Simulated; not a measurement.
# CaNiGeH: a trial structure relaxed, part 3 of 3

Where does CaNiGeH go from the start given, structure reported for this formula (P4/nmm, No. 129)?

DFT PBE, scalar-relativistic, plane waves, PAW. The steps go on from the part before.

## (4) Full relaxation

The input, input.yaml:

```yaml
crystal:
  lattice:
    - [3.9743212362, 0.0, 0.0]
    - [0.0, 3.9743212362, 0.0]
    - [0.0, 0.0, 7.7599975967]
  atoms:
    - { symbol: Ca, position: [0.5, 0.0, 0.1507787982] }
    - { symbol: Ca, position: [0.0, 0.5, 0.8492212018] }
    - { symbol: Ni, position: [0.0, 0.0, 0.5] }
    - { symbol: Ni, position: [0.5, 0.5, 0.5] }
    - { symbol: Ge, position: [0.5, 0.0, 0.6644642051] }
    - { symbol: Ge, position: [0.0, 0.5, 0.3355357949] }
    - { symbol: H, position: [0.0, 0.0, 0.0] }
    - { symbol: H, position: [0.5, 0.5, 0.0] }
basis:
  ecutwfc: 420
kpoints:
  mp_grid: { grid: [10, 10, 6] }
hamiltonian:
  xc: pbe
scf:
  occupations: { method: gaussian, width: 0.1 }
output:
  forces: true
  stress: true
  eigenvalues: true
relax:
  adjacent_minimum: "off"
  f_tol: 0.01
  max_steps: 80
  cell: { stress_tol: 0.05 }
```

Launch:

```sh
dft run input.yaml --threads 1 --pin off --max-ram 2560MiB --backend cpu --events-out ev --progress --plain --runs-dir out
```

Output:

```text
Warning: RAYON_NUM_THREADS=1 ignored (pool sized by the plan → 1); use --threads N
Engine: dft, aarch64-unknown-linux-gnu
Pseudopotentials: kind: paw
Pseudopotential: Ca, paw, valence charge 10, recommended cutoff 420 eV (normal), Ca.paw
Pseudopotential: Ni, paw, valence charge 18, recommended cutoff 420 eV (normal), Ni.paw
Pseudopotential: Ge, paw, valence charge 14, recommended cutoff 420 eV (normal), Ge.paw
Pseudopotential: H, paw, valence charge 1, recommended cutoff 420 eV (normal), H.paw
Functional definition: PBE
  parameter kappa = 0.804
  parameter beta = 0.06672455060314922
  exchange = pbe_x(kappa = kappa, mu = beta*pi^2/3)
  correlation = pbe_c(beta = beta)
Crystal: 8 atoms, lattice volume = 122.571 Å³
Basis set: ecut = 420 eV, 2401 PW (Γ), exchange–correlation on 54×54×108 points (8 copies of the dense FFT grid, shifted against one another)
Bands: 52, of which v1, the nominal top of the filled ones, is band 43 counted from 1 (42 counted from 0)
Symmetry: 16 space group operations
Space group: P4/nmm (ITA 129), of the structure as read, at distance tolerance 5.0e-5 Å
k-points: 84 of 600
Non-local potential: Ca, projectors of the file, l = 0: 3, l = 1: 2, l = 2: 2
Non-local potential: Ni, projectors of the file, l = 0: 3, l = 1: 2, l = 2: 3, l = 3: 1
Non-local potential: Ge, projectors of the file, l = 0: 2, l = 1: 2, l = 2: 3, l = 3: 1
Non-local potential: H, projectors of the file, l = 0: 2, l = 1: 1
PAW form: soft (Blöchl's): semilocal exchange-correlation on the pseudo side does not see the compensation charge
PAW one-centre angular grid: Ca, 110 points (default); XC on 64 Gauss nodes
PAW one-centre angular grid: Ni, 590 points (default); XC on 64 Gauss nodes
PAW one-centre angular grid: Ge, 590 points (default); XC on 64 Gauss nodes
PAW one-centre angular grid: H, 110 points (default); XC on 64 Gauss nodes
Initial density: superposition of atomic densities (neutral atoms: chi_scale 0, normalization atom), corrected by the library's trained network
Initial wavefunctions: pseudopotential atomic-orbital guess
Functional: x = pbe(κ = 0.804, μ = 0.2195149727645171), c = pbe(β = 0.06672455060314922)
SCF iter   1: F=—  HF=-23939.067523 eV  |F-HF|=—  |Δ(HF+E_count)|=         —  Δρ=2.51e-3  dr2=6.51e-3  ethr=1.77e-3  ⟨swp⟩=9.0  Hψ=18629  notcnv=0  defer=41
preconditioner: auto → Kerker (q_TF=auto, 2.572 Å⁻¹)  [metal: Δε(μ)=0.017 eV  Ē_g=15.880 eV  σ=0.100 eV  W_gap=0.10  n_scr=38 (ndim 8)  ℏωp=27.2 eV  f_vac=0.000  D(μ)=3.26/eV (n_scr^D=16)]
SCF iter   2: F=—  HF=-23939.067173 eV  |F-HF|=—  |Δ(HF+E_count)|=   3.49e-4  Δρ=1.77e-3  dr2=3.16e-3  ethr=7.57e-6  ⟨swp⟩=2.0  Hψ=8503  notcnv=0  defer=49
SCF iter   3: F=—  HF=-23939.066746 eV  |F-HF|=—  |Δ(HF+E_count)|=   4.27e-4  Δρ=5.82e-4  dr2=6.76e-4  ethr=3.67e-6  ⟨swp⟩=2.1  Hψ=4791  notcnv=0  defer=49
SCF iter   4: F=—  HF=-23939.066600 eV  |F-HF|=—  |Δ(HF+E_count)|=   1.46e-4  Δρ=1.88e-4  dr2=9.07e-5  ethr=7.86e-7  ⟨swp⟩=2.0  Hψ=5503  notcnv=0  defer=49
SCF iter   5: F=—  HF=-23939.066611 eV  |F-HF|=—  |Δ(HF+E_count)|=   1.11e-5  Δρ=2.07e-4  dr2=5.61e-5  ethr=1.05e-7  ⟨swp⟩=2.0  Hψ=6798  notcnv=0  defer=49
SCF iter   6: F=—  HF=-23939.066607 eV  |F-HF|=—  |Δ(HF+E_count)|=   3.78e-6  Δρ=9.13e-5  dr2=1.03e-5  ethr=6.52e-8  ⟨swp⟩=2.0  Hψ=5368  notcnv=0  defer=49
SCF iter   7: F=—  HF=-23939.066605 eV  |F-HF|=—  |Δ(HF+E_count)|=   2.11e-6  Δρ=3.34e-5  dr2=2.13e-6  ethr=1.20e-8  ⟨swp⟩=2.0  Hψ=4929  notcnv=0  defer=49
SCF iter   8: F=—  HF=-23939.066605 eV  |F-HF|=—  |Δ(HF+E_count)|=   1.72e-7  Δρ=5.89e-6  dr2=1.04e-7  ethr=2.48e-9  ⟨swp⟩=2.3  Hψ=5506  notcnv=0  defer=49
SCF iter   9: F=-23939.066605 eV  HF=-23939.066605 eV  |F-HF|=2.14e-8  |Δ(HF+E_count)|=   1.13e-8  Δρ=2.77e-6  dr2=2.60e-8  ethr=1.16e-10  ⟨swp⟩=8.7  Hψ=15988  notcnv=0
SCF 1 converged in 9 iterations: F = -23939.066605 eV  dr2 = 2.60e-8
relax step   1: F+E_penalty+E_count = -23939.06660502 eV  Δ(F+E_penalty+E_count) = +0.000e0 eV  max|allowed force component| = 2.342e-1 eV/Å  Δτ_max = 0.0000 Å  P = +0.140 GPa  Ω = 122.571 Å³  (9 SCF iters, dr2 threshold 1.00e-7 eV, accepted)
Crystal: 8 atoms, lattice volume = 125.759 Å³
Basis set: ecut = 420 eV, 2443 PW (Γ), exchange–correlation on 54×54×108 points (8 copies of the dense FFT grid, shifted against one another)
Initial density: handed on by an earlier stage of this run
Initial wavefunctions: those handed on with the density
iter 1 solved again at ethr=5.22e-5 eV; its pass at ethr=3.10e-3 eV (dr2=4.49e-2 eV) is discarded
SCF iter   1: F=—  HF=-23939.071962 eV  |F-HF|=—  |Δ(HF+E_count)|=         —  Δρ=5.73e-3  dr2=4.49e-2  ethr=5.22e-5  ⟨swp⟩=1.4  Hψ=22645  notcnv=0
preconditioner: auto → Kerker (q_TF=auto, 2.561 Å⁻¹)  [metal: Δε(μ)=0.015 eV  Ē_g=15.853 eV  σ=0.100 eV  W_gap=0.08  n_scr=38 (ndim 8)  ℏωp=26.9 eV  f_vac=0.000  D(μ)=2.59/eV (n_scr^D=16)]
SCF iter   2: F=—  HF=-23939.067566 eV  |F-HF|=—  |Δ(HF+E_count)|=   4.40e-3  Δρ=2.04e-3  dr2=9.69e-3  ethr=5.22e-5  ⟨swp⟩=1.0  Hψ=4368  notcnv=0
SCF iter   3: F=—  HF=-23939.065810 eV  |F-HF|=—  |Δ(HF+E_count)|=   1.76e-3  Δρ=8.08e-4  dr2=2.29e-3  ethr=1.13e-5  ⟨swp⟩=1.4  Hψ=4524  notcnv=0
SCF iter   4: F=—  HF=-23939.065466 eV  |F-HF|=—  |Δ(HF+E_count)|=   3.44e-4  Δρ=3.24e-4  dr2=2.76e-4  ethr=2.66e-6  ⟨swp⟩=2.2  Hψ=6042  notcnv=0
SCF iter   5: F=—  HF=-23939.065367 eV  |F-HF|=—  |Δ(HF+E_count)|=   9.92e-5  Δρ=1.35e-4  dr2=5.06e-5  ethr=3.21e-7  ⟨swp⟩=2.0  Hψ=6578  notcnv=0
SCF iter   6: F=—  HF=-23939.065347 eV  |F-HF|=—  |Δ(HF+E_count)|=   1.98e-5  Δρ=8.08e-5  dr2=2.11e-5  ethr=5.89e-8  ⟨swp⟩=2.0  Hψ=7099  notcnv=0
SCF iter   7: F=—  HF=-23939.065345 eV  |F-HF|=—  |Δ(HF+E_count)|=   1.89e-6  Δρ=2.48e-5  dr2=3.39e-6  ethr=2.45e-8  ⟨swp⟩=1.6  Hψ=4464  notcnv=0
SCF iter   8: F=-23939.065344 eV  HF=-23939.065345 eV  |F-HF|=2.76e-7  |Δ(HF+E_count)|=   5.92e-7  Δρ=1.00e-5  dr2=4.33e-7  ethr=9.30e-10  ⟨swp⟩=6.5  Hψ=17570  notcnv=0
SCF 2 converged in 8 iterations: F = -23939.065344 eV  dr2 = 4.33e-7
relax step   2: F+E_penalty+E_count = -23939.06534435 eV  Δ(F+E_penalty+E_count) = +1.261e-3 eV  max|allowed force component| = 1.843e-1 eV/Å  Δτ_max = 0.0450 Å  P = -0.856 GPa  Ω = 125.759 Å³  energy of the carried Pulay correction = -1.089e-3 eV  (8 SCF iters, dr2 threshold 8.00e-7 eV, rejected (line search))
Crystal: 8 atoms, lattice volume = 123.464 Å³
Basis set: ecut = 420 eV, 2425 PW (Γ), exchange–correlation on 54×54×108 points (8 copies of the dense FFT grid, shifted against one another)
iter 1 solved again at ethr=1.56e-5 eV; its pass at ethr=3.10e-3 eV (dr2=1.34e-2 eV) is discarded
SCF iter   1: F=—  HF=-23939.077767 eV  |F-HF|=—  |Δ(HF+E_count)|=         —  Δρ=3.38e-3  dr2=1.42e-2  ethr=1.56e-5  ⟨swp⟩=1.6  Hψ=20330  notcnv=0
preconditioner: auto → Kerker (q_TF=auto, 2.569 Å⁻¹)  [metal: Δε(μ)=0.017 eV  Ē_g=15.835 eV  σ=0.100 eV  W_gap=0.10  n_scr=38 (ndim 8)  ℏωp=27.1 eV  f_vac=0.000  D(μ)=2.98/eV (n_scr^D=16)]
SCF iter   2: F=—  HF=-23939.075708 eV  |F-HF|=—  |Δ(HF+E_count)|=   2.06e-3  Δρ=1.31e-3  dr2=3.11e-3  ethr=1.56e-5  ⟨swp⟩=1.0  Hψ=4368  notcnv=0
SCF iter   3: F=—  HF=-23939.074823 eV  |F-HF|=—  |Δ(HF+E_count)|=   8.85e-4  Δρ=4.82e-4  dr2=5.04e-4  ethr=3.61e-6  ⟨swp⟩=2.3  Hψ=6240  notcnv=0
SCF iter   4: F=—  HF=-23939.074688 eV  |F-HF|=—  |Δ(HF+E_count)|=   1.35e-4  Δρ=2.07e-4  dr2=6.42e-5  ethr=5.86e-7  ⟨swp⟩=2.0  Hψ=7148  notcnv=0
SCF iter   5: F=—  HF=-23939.074669 eV  |F-HF|=—  |Δ(HF+E_count)|=   1.94e-5  Δρ=1.09e-4  dr2=1.76e-5  ethr=7.47e-8  ⟨swp⟩=2.2  Hψ=6041  notcnv=0
SCF iter   6: F=—  HF=-23939.074669 eV  |F-HF|=—  |Δ(HF+E_count)|=   2.27e-7  Δρ=3.25e-5  dr2=3.33e-6  ethr=2.05e-8  ⟨swp⟩=2.0  Hψ=6766  notcnv=0
SCF iter   7: F=—  HF=-23939.074663 eV  |F-HF|=—  |Δ(HF+E_count)|=   5.46e-6  Δρ=1.39e-5  dr2=1.24e-6  ethr=3.87e-9  ⟨swp⟩=2.0  Hψ=5381  notcnv=0
SCF iter   8: F=—  HF=-23939.074663 eV  |F-HF|=—  |Δ(HF+E_count)|=   1.16e-7  Δρ=7.34e-6  dr2=3.51e-7  ethr=1.44e-9  ⟨swp⟩=2.0  Hψ=5492  notcnv=0
SCF iter   9: F=—  HF=-23939.074663 eV  |F-HF|=—  |Δ(HF+E_count)|=   5.44e-8  Δρ=4.76e-6  dr2=7.20e-8  ethr=4.09e-10  ⟨swp⟩=2.0  Hψ=5185  notcnv=0
SCF iter  10: F=—  HF=-23939.074663 eV  |F-HF|=—  |Δ(HF+E_count)|=   9.64e-9  Δρ=1.02e-6  dr2=1.59e-9  ethr=8.37e-11  ⟨swp⟩=2.0  Hψ=4848  notcnv=0
SCF iter  11: F=—  HF=-23939.074663 eV  |F-HF|=—  |Δ(HF+E_count)|=  5.13e-10  Δρ=3.75e-7  dr2=2.16e-10  ethr=1.85e-12  ⟨swp⟩=2.1  Hψ=6427  notcnv=0
SCF iter  12: F=-23939.074663 eV  HF=-23939.074663 eV  |F-HF|=3.64e-12  |Δ(HF+E_count)|=  9.82e-11  Δρ=1.33e-7  dr2=1.97e-11  ethr=1.00e-12  ⟨swp⟩=4.1  Hψ=15578  notcnv=0
SCF 3 converged in 12 iterations: F = -23939.074663 eV  dr2 = 1.97e-11
relax step   3: F+E_penalty+E_count = -23939.07466329 eV  Δ(F+E_penalty+E_count) = -8.058e-3 eV  max|allowed force component| = 1.119e-1 eV/Å  Δτ_max = 0.0222 Å  P = +0.035 GPa  Ω = 123.464 Å³  energy of the carried Pulay correction = -3.081e-4 eV  (12 SCF iters, accepted)
[... 11 lines left out ...]
relax step   4: F+E_penalty+E_count = -23939.07720310 eV  Δ(F+E_penalty+E_count) = -2.540e-3 eV  max|allowed force component| = 1.886e-2 eV/Å  Δτ_max = 0.0185 Å  P = +0.124 GPa  Ω = 123.874 Å³  energy of the carried Pulay correction = -4.486e-4 eV  (7 SCF iters, dr2 threshold 7.82e-7 eV, accepted)
[... 12 lines left out ...]
relax step   5: F+E_penalty+E_count = -23939.07723737 eV  Δ(F+E_penalty+E_count) = -3.427e-5 eV  max|allowed force component| = 8.778e-3 eV/Å  Δτ_max = 0.0023 Å  P = -0.056 GPa  Ω = 124.107 Å³  energy of the carried Pulay correction = -5.283e-4 eV  (7 SCF iters, dr2 threshold 7.09e-8 eV, accepted)
[... 12 lines left out ...]
relax step   6: F+E_penalty+E_count = -23939.07731069 eV  Δ(F+E_penalty+E_count) = -7.331e-5 eV  max|allowed force component| = 2.172e-3 eV/Å  Δτ_max = 0.0021 Å  P = -0.011 GPa  Ω = 124.002 Å³  energy of the carried Pulay correction = -4.926e-4 eV  (7 SCF iters, dr2 threshold 1.25e-8 eV, accepted)
Initial wavefunctions: pseudopotential atomic-orbital guess (no wavefunctions were taken with the density)
iter 1 solved again at ethr=2.13e-6 eV; its pass at ethr=3.10e-3 eV (dr2=1.84e-3 eV) is discarded
SCF iter   1: F=—  HF=-23939.076274 eV  |F-HF|=—  |Δ(HF+E_count)|=         —  Δρ=3.94e-4  dr2=4.27e-6  ethr=2.13e-6  ⟨swp⟩=2.2  Hψ=27375  notcnv=0
eigensolver tolerance schedule: the retry pair's looser diagonalisation over-reported the residual by 429.22 of it (diagonalisation noise at 0.42 of the residual, at the tolerance the schedule requests for it); recorded, not acted on — ethr = c·dr2/N_el stays at c = 1.0e-1
preconditioner: auto → Kerker (q_TF=auto, 2.567 Å⁻¹)  [metal: Δε(μ)=0.022 eV  Ē_g=15.862 eV  σ=0.100 eV  W_gap=0.12  n_scr=38 (ndim 8)  ℏωp=27.1 eV  f_vac=0.000  D(μ)=2.55/eV (n_scr^D=16)]
SCF iter   2: F=—  HF=-23939.077421 eV  |F-HF|=—  |Δ(HF+E_count)|=   1.15e-3  Δρ=2.00e-4  dr2=1.05e-6  ethr=4.96e-9  ⟨swp⟩=2.0  Hψ=6817  notcnv=0
SCF iter   3: F=—  HF=-23939.077826 eV  |F-HF|=—  |Δ(HF+E_count)|=   4.05e-4  Δρ=7.89e-6  dr2=1.23e-8  ethr=1.22e-9  ⟨swp⟩=2.0  Hψ=6280  notcnv=0
SCF iter   4: F=—  HF=-23939.077827 eV  |F-HF|=—  |Δ(HF+E_count)|=   4.84e-7  Δρ=1.33e-6  dr2=4.06e-9  ethr=1.43e-11  ⟨swp⟩=2.0  Hψ=7762  notcnv=0
SCF iter   5: F=—  HF=-23939.077827 eV  |F-HF|=—  |Δ(HF+E_count)|=   5.10e-9  Δρ=8.58e-7  dr2=2.62e-9  ethr=4.72e-12  ⟨swp⟩=2.0  Hψ=6958  notcnv=0
SCF iter   6: F=—  HF=-23939.077827 eV  |F-HF|=—  |Δ(HF+E_count)|=  3.89e-10  Δρ=3.72e-7  dr2=8.83e-10  ethr=3.05e-12  ⟨swp⟩=1.0  Hψ=4358  notcnv=0
SCF iter   7: F=—  HF=-23939.077827 eV  |F-HF|=—  |Δ(HF+E_count)|=  1.56e-10  Δρ=1.82e-7  dr2=1.71e-10  ethr=1.03e-12  ⟨swp⟩=2.0  Hψ=6793  notcnv=0
SCF iter   8: F=-23939.077827 eV  HF=-23939.077827 eV  |F-HF|=7.28e-12  |Δ(HF+E_count)|=  2.18e-11  Δρ=4.66e-8  dr2=7.44e-12  ethr=1.00e-12  ⟨swp⟩=4.3  Hψ=13675  notcnv=0
SCF 7 converged in 8 iterations: F = -23939.077827 eV  dr2 = 7.44e-12
relax step   7: F+E_penalty+E_count = -23939.07782682 eV  Δ(F+E_penalty+E_count) = -5.161e-4 eV  max|allowed force component| = 2.206e-3 eV/Å  Δτ_max = 0.0000 Å  P = -0.010 GPa  Ω = 124.002 Å³  stress off target by 1.62e-2 GPa  SCF on the basis re-selected at this cell (its energy is not comparable with the rows above)  (8 SCF iters)
basis re-selected at this cell: Δ(F+E_penalty+E_count) = -5.161e-4 eV, ΔP = +0.001 GPa vs the last step (what re-selecting the basis moved, of the pressure what is left beyond the Pulay correction that the steps carried, after the strain that the cell walked since its last selection, with what the two solves' SCF thresholds leave and, on support functions, any second-order correction that the steps lacked; it is no measure of the basis error at this ecutwfc). This SCF's stress stands 1.62e-2 GPa from its target on what of the cell is left free (relax.cell.stress_tol is 5.00e-2 GPa) and its largest allowed force component is 2.21e-3 eV/Å (relax.f_tol is 1.00e-2 eV/Å): within both
SCF converged after 8 iterations
Free energy (F): -23939.077827 eV
Harris-Foulkes:  -23939.077827 eV  (|F-HF|=7.28e-12)
Internal energy: -23939.065051 eV  (E = F + TS)
E sigma→0 (E₀):  -23939.071439 eV
Entropy (-TS):   -0.012776 eV (-1.597 meV/atom)
Fermi energy:    9.840286 eV
--- Per-component energies (eV) ---
  E_band       = -1341.810198
  E_kinetic    = 1375.945738
  E_local      = -19615.812815  (includes V_loc(G=0)·N_el)
  E_nonlocal   = 2241.613657
  E_hartree    = 8593.778541
  E_xc         = -615.194175
  E_vxc        = -716.163075  (∫ρ·V_xc dr)
  E_paw        = -9021.149474  (= ΣΔE_a)
  E_vpaw       = -1814.950064  (= ΣTr[D̂ρ^β])
  E_aug_tail   = -0.000963  (compensation charges beyond the density's cutoff)
  E_ewald      = -6898.245559
  E_smearing   = -0.012776  (= −TS)
  E_closure    = 0.000000  (closes the sum)
  Σ components = -23939.077827   (vs F -23939.077827, Δ=0.00e0)
--- Forces (eV/Å), atoms counted from 1 ---
  atom   1  Ca     0.00000000     0.00000000     0.00220589
  atom   2  Ca     0.00000000     0.00000000    -0.00220589
  atom   3  Ni     0.00000000     0.00000000     0.00000000
  atom   4  Ni     0.00000000     0.00000000     0.00000000
  atom   5  Ge     0.00000000     0.00000000    -0.00110407
  atom   6  Ge    -0.00000000     0.00000000     0.00110407
  atom   7  H      0.00000000     0.00000000     0.00000000
  atom   8  H      0.00000000     0.00000000     0.00000000
  max |Σ_I F_I| component: 5.64e-17 eV/Å
--- Stress (GPa, compression-positive) ---
       -0.007271       0.000000       0.000000
        0.000000      -0.007271       0.000000
        0.000000       0.000000      -0.016154
  P = ⅓ Tr σ = -0.0102 GPa (-0.102 kbar)
--- Band table (eV; the first three rows and the last of 84) ---
  k-point 0: bands = ["-93.3871", "-93.3833", "-53.8361", "-53.8361", "-53.8109", "-53.8109", "-53.7390", "-53.7341", "-30.7572", "-30.7338", "-14.2538", "-14.2538", "-14.2467", "-14.2467", "-14.2400", "-14.2400", "-14.2365", "-14.2354", "-14.2159", "-14.2089", "-11.8527", "-11.7836", "-11.7836", "-11.7365", "-11.7177", "-11.7177", "-0.6991", "1.3954", "4.2443", "6.1195", "6.7829", "6.7829", "7.0524", "7.0957", "7.1726", "7.7342", "7.7342", "8.3235", "8.5127", "9.0047", "9.2243", "9.2243", "10.0151", "10.4805", "12.0340", "12.6250", "12.6250", "13.2477", "13.2477", "13.3727", "13.5629", "14.0448"]
  k-point 1: bands = ["-93.3871", "-93.3833", "-53.8361", "-53.8361", "-53.8109", "-53.8109", "-53.7390", "-53.7341", "-30.7572", "-30.7338", "-14.2538", "-14.2538", "-14.2467", "-14.2467", "-14.2401", "-14.2400", "-14.2364", "-14.2354", "-14.2159", "-14.2089", "-11.8520", "-11.7836", "-11.7836", "-11.7372", "-11.7177", "-11.7177", "-0.6821", "1.3423", "4.3387", "6.1043", "6.7843", "6.7843", "7.0524", "7.0574", "7.1946", "7.7328", "7.7328", "8.2794", "8.5128", "9.0047", "9.2189", "9.2189", "9.4680", "11.2377", "12.0388", "12.6607", "12.6607", "13.2351", "13.2351", "13.4035", "13.7164", "14.0411"]
  k-point 2: bands = ["-93.3871", "-93.3833", "-53.8361", "-53.8361", "-53.8109", "-53.8109", "-53.7390", "-53.7341", "-30.7572", "-30.7339", "-14.2538", "-14.2538", "-14.2467", "-14.2467", "-14.2403", "-14.2400", "-14.2362", "-14.2354", "-14.2159", "-14.2089", "-11.8506", "-11.7836", "-11.7836", "-11.7387", "-11.7177", "-11.7177", "-0.6464", "1.2390", "4.5407", "6.0564", "6.7872", "6.7872", "6.9732", "7.0525", "7.2438", "7.7300", "7.7300", "8.1875", "8.5129", "9.0047", "9.0192", "9.2083", "9.2083", "12.0468", "12.2819", "12.7339", "12.7339", "13.2139", "13.2139", "13.4764", "14.0339", "14.1321"]
  k-point 83: bands = ["-93.3852", "-93.3852", "-53.8388", "-53.8388", "-53.8086", "-53.8086", "-53.7365", "-53.7365", "-30.7374", "-30.7374", "-14.2599", "-14.2599", "-14.2492", "-14.2492", "-14.2351", "-14.2351", "-14.2292", "-14.2292", "-14.2158", "-14.2158", "-11.8799", "-11.8799", "-11.7700", "-11.7700", "-11.7629", "-11.7629", "1.6274", "1.6274", "4.9874", "4.9874", "6.5279", "6.5279", "7.4408", "7.4408", "7.4551", "7.4551", "7.6586", "7.6586", "8.2572", "8.2572", "8.3841", "8.3841", "8.8252", "8.8252", "9.3987", "9.3987", "13.6702", "13.6702", "14.5289", "14.5289", "14.6203", "14.6203"]
--- Relaxed structure (6 steps of the walk, 5 accepted, 1 SCFs on fresh bases) ---
  F+E_penalty+E_count = -23939.07782682 eV   max|allowed force component| = 2.206e-3 eV/Å   (the final SCF, on the basis selected at the relaxed cell)
  cell:  # Å, volume = 124.0025 Å³
    - [4.001783796334876, 3.9726312024972967e-35, 0.0]
    - [3.9726312024972967e-35, 4.001783796334876, 0.0]
    - [0.0, 0.0, 7.743248178620456]
  atoms:
    - { symbol: Ca, position: [0.5, -5.782349536633991e-37, 0.15113641483393128] }
    - { symbol: Ca, position: [3.8332097184028965e-36, 0.5, 0.8488635851660687] }
    - { symbol: Ni, position: [-7.145860092331321e-36, 6.063333273708283e-38, 0.5] }
    - { symbol: Ni, position: [0.5, 0.5, 0.5] }
    - { symbol: Ge, position: [0.5, -5.782349536633991e-37, 0.6593672985695604] }
    - { symbol: Ge, position: [-4.543063369958986e-36, 0.5, 0.34063270143043983] }
    - { symbol: H, position: [7.619095860035383e-36, 2.083716239671944e-36, 6.204673134197402e-35] }
    - { symbol: H, position: [0.5, 0.5, 1.6132150148913246e-34] }
```

It took 5.5 min on 1 thread of Arm Neoverse V1, shared host; peak memory 0.65 GiB.

Relaxation path:

```
step  energy from step 1 (eV/cell)  largest force component (eV/Å)  pressure (GPa)  volume (Å³)
   1                        0.0000                          0.2342            0.14       122.57
   2                        0.0013                          0.1843           -0.86       125.76
   3                       -0.0081                          0.1119            0.04       123.46
   4                       -0.0106                          0.0189            0.12       123.87
   5                       -0.0106                          0.0088           -0.06       124.11
   6                       -0.0107                          0.0022           -0.01       124.00
   7                       -0.0112                          0.0022           -0.01       124.00
```

Step 1 is the start. Step 7 repeats the geometry before it on a plane-wave basis chosen anew for that cell, so its energy need not be comparable with the rows above. Step 2 was tried and not accepted.

|  | before | after | change |
| --- | --- | --- | --- |
| a (Å) | 3.974 | 4.002 | +0.7 % |
| b (Å) | 3.974 | 4.002 | +0.7 % |
| c (Å) | 7.760 | 7.743 | -0.2 % |
| volume (Å³/atom) | 15.32 | 15.50 | +1.2 % |
| shortest distance (Å) | 2.306 | 2.318 | +0.5 % |
| space group (0.01 Å) | P4/nmm | P4/nmm | same |

The run keeps the 16 symmetry operations of the start, so it could not have lowered the symmetry.

## (5) Results

This closing draws on all 3 parts. Changes of volume or cell count from the first structure of part 1.

Formation energies count from the elements, computed with the same settings in runs not shown here.

| quantity | value |
| --- | --- |
| cell | a = 4.002 Å, b = 4.002 Å, c = 7.743 Å, α = 90.00°, β = 90.00°, γ = 90.00° |
| space group | P4/nmm (No. 129) |
| volume | 15.50 Å³/atom |
| gap on the mesh | none (metal) |
| formation energy from the elements | -0.525 eV/atom |

What this shows: The space group stayed P4/nmm, and from the first guess the volume went from 15.52 to 15.50 Å³/atom. With -0.53 eV/atom it lies under the elements, which doesn't yet make it stable against other compounds of them. A spin-polarised run here lost its starting moments, which speaks against magnetism, though one start doesn't rule it out.
